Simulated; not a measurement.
# TiO2: stress in a strained cell, part 2 of 2

TiO2 is deformed so: zz strain of -2 %. What stress and forces result, by LAPW, PAW and all-electron datasets made for the crystal?

DFT PBE; a database cell (COD). «Crystal datasets» are all-electron PAW datasets made for this crystal. Earlier steps stand in the parts before.

## Step 5: Datasets made for this crystal

The input, input.yaml:

```yaml
crystal:
  lattice:
    - [-1.8925, 1.8925, 4.66186]
    - [1.8925, -1.8925, 4.66186]
    - [1.8925, 1.8925, -4.66186]
  atoms:
    - { symbol: Ti, position: [0.0, 0.0, 0.0] }
    - { symbol: Ti, position: [0.75, 0.25, 0.5] }
    - { symbol: O, position: [0.2066, 0.2066, 0.0] }
    - { symbol: O, position: [0.9566, 0.4566, 0.5] }
    - { symbol: O, position: [0.5434, 0.0434, 0.5] }
    - { symbol: O, position: [0.7934, 0.7934, 0.0] }
kpoints:
  mp_grid: { grid: [13, 13, 13] }
scf:
  occupations: { method: fermi_dirac, width: 0.08 }
hamiltonian:
  xc: pbe
  pseudopotentials: { kind: all_electron, datasets: crystal }
output:
  forces: true
  stress: true
  eigenvalues: true
  efg: { contact_densities: true }
```

On the command line:

```sh
> dft run input.yaml --threads 2 --pin off --max-ram 6144MiB --backend cpu --events-out ev --progress --plain --runs-dir out
```

What it wrote:

```text
basis.fft_grid_basis auto: the FFT boxes are laid along the combinations [[1, 0, 1], [0, 1, 1], [0, 0, 1]] of the cell's own vectors, 3.785, 3.785 and 5.376 Å long. The dense box has 30×30×40 points. Along the cell's own vectors, as sized, it would have 40×40×40, 1.78 times as many. Of the 16 symmetry operations that the crystal satisfies within crystal.symmetry.tolerance (time reversal apart; of a slab, those that keep its plane) the dense box along the cell's own vectors carries 16, and the one as laid loses 14 of those. basis.fft_grid_basis: typed keeps the cell's own vectors: state it where this run's energies or levels are differenced outside the engine with another run's, or held beside a run that keeps those vectors.
hamiltonian.pseudopotentials.datasets: crystal makes datasets for this crystal and solves the spheres of its atoms anew in each pass: cutoff 480.0 eV, the density's 1920.0 eV; for an error of 0.50 meV an atom under PBE, 3.0 meV for the cell; an energy difference from a run of another recipe may be off by several times the error for the cell, under r2SCAN by more, where some 0.1 meV an atom stays at smaller errors; O in spheres of 0.894 Å, 6 of its electrons in bands; Ti in spheres of 1.027 Å, 12 of its electrons in bands
Engine: dft
Pseudopotentials: kind: all_electron
Pseudopotential: Ti, paw, valence charge 12, recommended cutoff 480 eV (normal), Koelling and Harmon's equation, gaussian nucleus
Pseudopotential: O, paw, valence charge 6, recommended cutoff 480 eV (normal), Koelling and Harmon's equation, gaussian nucleus
Functional definition: PBE
  parameter kappa = 0.804
  parameter beta = 0.06672455060314922
  exchange = pbe_x(kappa = kappa, mu = beta*pi^2/3)
  correlation = pbe_c(beta = beta)
Crystal: 6 atoms, lattice volume = 66.787 Å³
Basis set: ecut = 480 eV, 1621 PW (Γ), FFT grids on a1+a3, a2+a3, a3, exchange–correlation on 60×60×80 points (8 copies of the dense FFT grid, shifted against one another)
Bands: 30, of which v1, the nominal top of the filled ones, is band 24 counted from 1 (23 counted from 0)
Symmetry: 16 space group operations
Space group: I41/amd (ITA 141), of the structure as read, at distance tolerance 4.1e-5 Å
k-points: 196 of 2197
Non-local potential: Ti, projectors of the file, l = 0: 2, l = 1: 2, l = 2: 2
Non-local potential: O, projectors of the file, l = 0: 1, l = 1: 2
PAW form: soft (Blöchl's): semilocal exchange-correlation on the pseudo side does not see the compensation charge
PAW one-centre angular grid: Ti, 590 points (default); XC on its mesh's 1855 points in the sphere
PAW one-centre angular grid: O, 110 points (default); XC on its mesh's 1907 points in the sphere
Initial density: superposition of atomic densities (neutral atoms: chi_scale 0, normalization atom)
Initial wavefunctions: pseudopotential atomic-orbital guess
Functional: x = pbe(κ = 0.804, μ = 0.2195149727645171), c = pbe(β = 0.06672455060314922)
iter 1 solved again at ethr=8.36e-2 eV; its pass at ethr=1.00e-1 eV (dr2=4.01e1 eV) is discarded
SCF iter   1: F=—  HF=-54677.855709 eV  |F-HF|=—  |Δ(HF+E_count)|=         —  Δρ=2.50e-1  dr2=3.98e1  ethr=8.36e-2  ⟨swp⟩=2.0  Hψ=27542  notcnv=0
preconditioner: auto → none  [insulator: Δε(μ)=6.373 eV  Ē_g=19.355 eV  σ=0.080 eV  W_gap=1.00  n_scr=14 (ndim 8)  ℏωp=30.1 eV  f_vac=0.000  D(μ)=0.00/eV (n_scr^D=0)  ε∞_Penn≈3.4]
SCF iter   2: F=—  HF=-54681.081449 eV  |F-HF|=—  |Δ(HF+E_count)|=    3.23e0  Δρ=5.01e-1  dr2=1.65e2  ethr=8.30e-2  ⟨swp⟩=4.2  Hψ=17951  notcnv=0  recentre
SCF iter   3: F=—  HF=-54671.004313 eV  |F-HF|=—  |Δ(HF+E_count)|=    1.01e1  Δρ=1.30e-1  dr2=1.21e1  ethr=8.30e-2  ⟨swp⟩=4.1  Hψ=17434  notcnv=0
iter 4 solved again at ethr=2.43e-3 eV; its pass at ethr=2.52e-2 eV (dr2=1.16e0 eV) is discarded
SCF iter   4: F=—  HF=-54668.640604 eV  |F-HF|=—  |Δ(HF+E_count)|=    2.36e0  Δρ=3.93e-2  dr2=1.06e0  ethr=2.43e-3  ⟨swp⟩=2.7  Hψ=24859  notcnv=0
eigensolver tolerance schedule: the retry pair's looser diagonalisation over-reported the residual by 0.10 of it (diagonalisation noise at 0.11 of the residual, at the tolerance the schedule requests for it); recorded, not acted on — ethr = c·dr2/N_el stays at c = 1.0e-1
SCF iter   5: F=—  HF=-54668.531487 eV  |F-HF|=—  |Δ(HF+E_count)|=   1.09e-1  Δρ=2.67e-2  dr2=4.77e-1  ethr=2.21e-3  ⟨swp⟩=4.0  Hψ=17258  notcnv=0
SCF iter   6: F=—  HF=-54668.478321 eV  |F-HF|=—  |Δ(HF+E_count)|=   5.32e-2  Δρ=1.69e-2  dr2=2.06e-1  ethr=9.93e-4  ⟨swp⟩=2.0  Hψ=13435  notcnv=0
SCF iter   7: F=—  HF=-54668.451591 eV  |F-HF|=—  |Δ(HF+E_count)|=   2.67e-2  Δρ=6.66e-3  dr2=3.12e-2  ethr=4.30e-4  ⟨swp⟩=3.0  Hψ=12419  notcnv=0
SCF iter   8: F=—  HF=-54668.450149 eV  |F-HF|=—  |Δ(HF+E_count)|=   1.44e-3  Δρ=4.66e-3  dr2=1.58e-2  ethr=6.51e-5  ⟨swp⟩=2.1  Hψ=10623  notcnv=0
SCF iter   9: F=—  HF=-54668.448344 eV  |F-HF|=—  |Δ(HF+E_count)|=   1.80e-3  Δρ=2.63e-3  dr2=5.04e-3  ethr=3.30e-5  ⟨swp⟩=2.5  Hψ=10694  notcnv=0
SCF iter  10: F=—  HF=-54668.447525 eV  |F-HF|=—  |Δ(HF+E_count)|=   8.18e-4  Δρ=3.83e-4  dr2=1.12e-4  ethr=1.05e-5  ⟨swp⟩=3.1  Hψ=11797  notcnv=0
SCF iter  11: F=—  HF=-54668.447510 eV  |F-HF|=—  |Δ(HF+E_count)|=   1.49e-5  Δρ=6.60e-5  dr2=3.08e-6  ethr=2.33e-7  ⟨swp⟩=3.1  Hψ=13677  notcnv=0
SCF iter  12: F=—  HF=-54668.447403 eV  |F-HF|=—  |Δ(HF+E_count)|=   1.07e-4  Δρ=1.41e-5  dr2=1.11e-7  ethr=6.41e-9  ⟨swp⟩=3.4  Hψ=13601  notcnv=0
SCF iter  13: F=-54668.447403 eV  HF=-54668.447403 eV  |F-HF|=3.41e-9  |Δ(HF+E_count)|=   3.14e-9  Δρ=3.60e-6  dr2=5.49e-9  ethr=2.32e-10  ⟨swp⟩=4.0  Hψ=12845  notcnv=0
SCF 1 converged in 13 iterations: F = -54668.447404 eV  dr2 = 5.49e-9
  Residual-converged pass: ⟨swp⟩=4.1  Hψ=15359  notcnv=0  max |occ|·‖R‖ = 6.6e-6 eV (tolerance 6.7e-6 eV)  dr2=4.46e-9  dr2_onsite=2.71e-9  max |Δocc| = 1.3e-10
SCF converged after 13 iterations
Free energy (F): -54668.447404 eV
Harris-Foulkes:  -54668.447404 eV  (|F-HF|=3.41e-9)
Internal energy: -54668.447404 eV  (E = F + TS)
E sigma→0 (E₀):  -54668.447404 eV
Entropy (-TS):   -0.000000 eV (-0.000 meV/atom)
Past the cutoff: the bands carry plane waves up to 1.75 times it, of which those up to 1.5 times it add -0.000140 eV an atom, each by itself; the spheres take 0.000121 eV an atom off the energy for waves past 1.75 times it
By the cutoff:   a pressure is off by up to 0.006 GPa (1.2 times the spheres' own share and the shells' term, over an atom's volume, and 0.004 GPa: a bound that held against runs at twice the plane waves)
Past the cutoffs: a stress includes 0.0014 GPa for waves and charges beyond them, in addition to the slope of what the spheres take
In the spheres:  the bands' charges fall short by 6.9e-9 e at most (sound up to 1e-3)
Fermi energy:    8.978883 eV
--- Per-component energies (eV) ---
  The terms above E_closure are by the made datasets' own strengths, without shells solved beside the bands.
--- Forces (eV/Å), atoms counted from 1 ---
  atom   1  Ti    -0.00000000    -0.00000000    -0.00000000
  atom   2  Ti     0.00000000     0.00000000     0.00000000
  atom   3  O      0.00000000     0.00000000     0.80674301
  atom   4  O      0.00000000     0.00000000     0.80674301
  atom   5  O     -0.00000000     0.00000000    -0.80674301
  atom   6  O     -0.00000000     0.00000000    -0.80674301
  max |Σ_I F_I| component: 1.11e-16 eV/Å
--- Stress (GPa, compression-positive) ---
        7.742921      -0.000000       0.000000
       -0.000000       7.742921      -0.000000
        0.000000      -0.000000      18.555344
  P = ⅓ Tr σ = 11.3471 GPa (113.471 kbar)
--- PAW observables at the nuclei: V_zz in 10²¹ V/m², potentials from the cell's mean, atoms counted from 1 ---
  atom   1  Ti V_zz =    -2.165399   η = 0.0000   by run symmetry: allowed
            electrostatic potential = -2526.002225 V   contact ρ = 56840.102295 e/Å³
  atom   2  Ti V_zz =    -2.165399   η = 0.0000   by run symmetry: allowed
            electrostatic potential = -2526.002225 V   contact ρ = 56840.102295 e/Å³
  atom   3  O  V_zz =    +1.784244   η = 0.4147   by run symmetry: allowed
            electrostatic potential = -623.711069 V   contact ρ = 2157.829839 e/Å³
  atom   4  O  V_zz =    +1.784244   η = 0.4147   by run symmetry: allowed
            electrostatic potential = -623.711069 V   contact ρ = 2157.829841 e/Å³
  atom   5  O  V_zz =    +1.784244   η = 0.4147   by run symmetry: allowed
            electrostatic potential = -623.711069 V   contact ρ = 2157.829839 e/Å³
  atom   6  O  V_zz =    +1.784244   η = 0.4147   by run symmetry: allowed
            electrostatic potential = -623.711069 V   contact ρ = 2157.829841 e/Å³
--- Band table (eV; the first three rows and the last of 196) ---
  k-point 0: bands = ["-48.3980", "-48.3253", "-24.9491", "-24.6551", "-24.6551", "-24.5688", "-24.5688", "-24.4929", "-9.9227", "-8.8593", "-8.6508", "-8.3165", "3.7367", "3.8440", "3.8440", "4.4930", "5.6407", "5.6407", "5.6802", "7.1171", "7.1764", "7.1764", "7.3298", "7.3298", "9.9746", "10.8090", "12.0156"]
  k-point 1: bands = ["-48.3967", "-48.3261", "-24.9482", "-24.6690", "-24.6587", "-24.5753", "-24.5685", "-24.4886", "-9.8655", "-8.8253", "-8.6267", "-8.2996", "3.7240", "3.7255", "3.7841", "4.4880", "5.5301", "5.7193", "5.7488", "7.0108", "7.0274", "7.0429", "7.1157", "7.4202", "10.2442", "10.8482", "11.7235"]
  k-point 2: bands = ["-48.3929", "-48.3285", "-24.9455", "-24.7041", "-24.6683", "-24.5934", "-24.5670", "-24.4810", "-9.7022", "-8.7330", "-8.5581", "-8.2535", "3.4591", "3.6335", "3.6909", "4.5069", "5.2627", "5.8122", "5.8500", "6.3730", "6.6528", "6.6893", "7.1896", "7.5327", "10.8134", "10.9050", "11.3007"]
  k-point 195: bands = ["-48.3622", "-48.3611", "-24.7438", "-24.7287", "-24.6823", "-24.6710", "-24.5408", "-24.5404", "-9.2626", "-9.2272", "-8.6366", "-8.6147", "3.7770", "3.9438", "4.1006", "4.1360", "5.5695", "5.6318", "6.4922", "6.5541", "6.6005", "6.6464", "7.6038", "7.6445", "10.4139", "10.5020", "11.6831"]
```

It took 40 s on 2 threads of Intel Xeon 6975P-C (Granite Rapids), shared host; peak memory 1.9 GiB.

This run gives: pressure 11.35 GPa; gap on the k mesh 2.20 eV (an odd mesh misses the zone boundary); largest force 0.807 eV/Å; Vzz Ti1 -2.17 (η = 0.00), O3 1.78 (η = 0.41) (10²¹ V/m²).

## Step 6: Stress and forces compared

Stress (GPa, compression positive):

```csv
method,xx,yy,zz,yz,xz,xy
LAPW,7.74,7.74,18.55,0.00,0.00,0.00
PAW,7.72,7.72,18.55,0.00,0.00,0.00
crystal datasets,7.74,7.74,18.56,0.00,0.00,0.00
```

Forces (eV/Å):

| atom | LAPW x | LAPW y | LAPW z | PAW x | PAW y | PAW z | crystal datasets x | crystal datasets y | crystal datasets z |
| --- | --- | --- | --- | --- | --- | --- | --- | --- | --- |
| Ti1 | 0.000 | 0.000 | 0.000 | 0.000 | 0.000 | 0.000 | 0.000 | 0.000 | 0.000 |
| Ti2 | 0.000 | 0.000 | 0.000 | 0.000 | 0.000 | 0.000 | 0.000 | 0.000 | 0.000 |
| O3 | 0.000 | 0.000 | 0.807 | 0.000 | 0.000 | 0.804 | 0.000 | 0.000 | 0.807 |
| O4 | 0.000 | 0.000 | 0.807 | 0.000 | 0.000 | 0.804 | 0.000 | 0.000 | 0.807 |
| O5 | 0.000 | 0.000 | -0.807 | 0.000 | 0.000 | -0.804 | 0.000 | 0.000 | -0.807 |
| O6 | 0.000 | 0.000 | -0.807 | 0.000 | 0.000 | -0.804 | 0.000 | 0.000 | -0.807 |

| method | pressure (GPa) | gap on the k mesh (eV) | largest force (eV/Å) | Vzz Ti1 (10²¹ V/m²) | Vzz O3 (10²¹ V/m²) | SCF cycles, all passes |
| --- | --- | --- | --- | --- | --- | --- |
| LAPW | 11.34 | 2.20 | 0.807 | – | – | 11 |
| PAW | 11.33 | 2.21 | 0.804 | -2.24 | 1.86 | 6 |
| crystal datasets | 11.35 | 2.20 | 0.807 | -2.17 | 1.78 | 13 |

## Step 7: Summary of results

The summary covers parts 1 to 2.

| quantity | value |
| --- | --- |
| pressure | LAPW 11.34, PAW 11.33, crystal datasets 11.35 GPa |
| largest shear or deviatoric stress (LAPW) | 7.21 GPa |

The largest part of the stress beyond the pressure is 7.21 GPa in size, in the zz component; the atoms are carried along and not relaxed. No run of the undeformed cell stands beside it, so the pressure holds what the given cell had before the change. PAW: stress within 0.02 GPa of LAPW, forces within 2 meV/Å. Crystal datasets: stress within 0.01 GPa of LAPW, forces within 1 meV/Å.
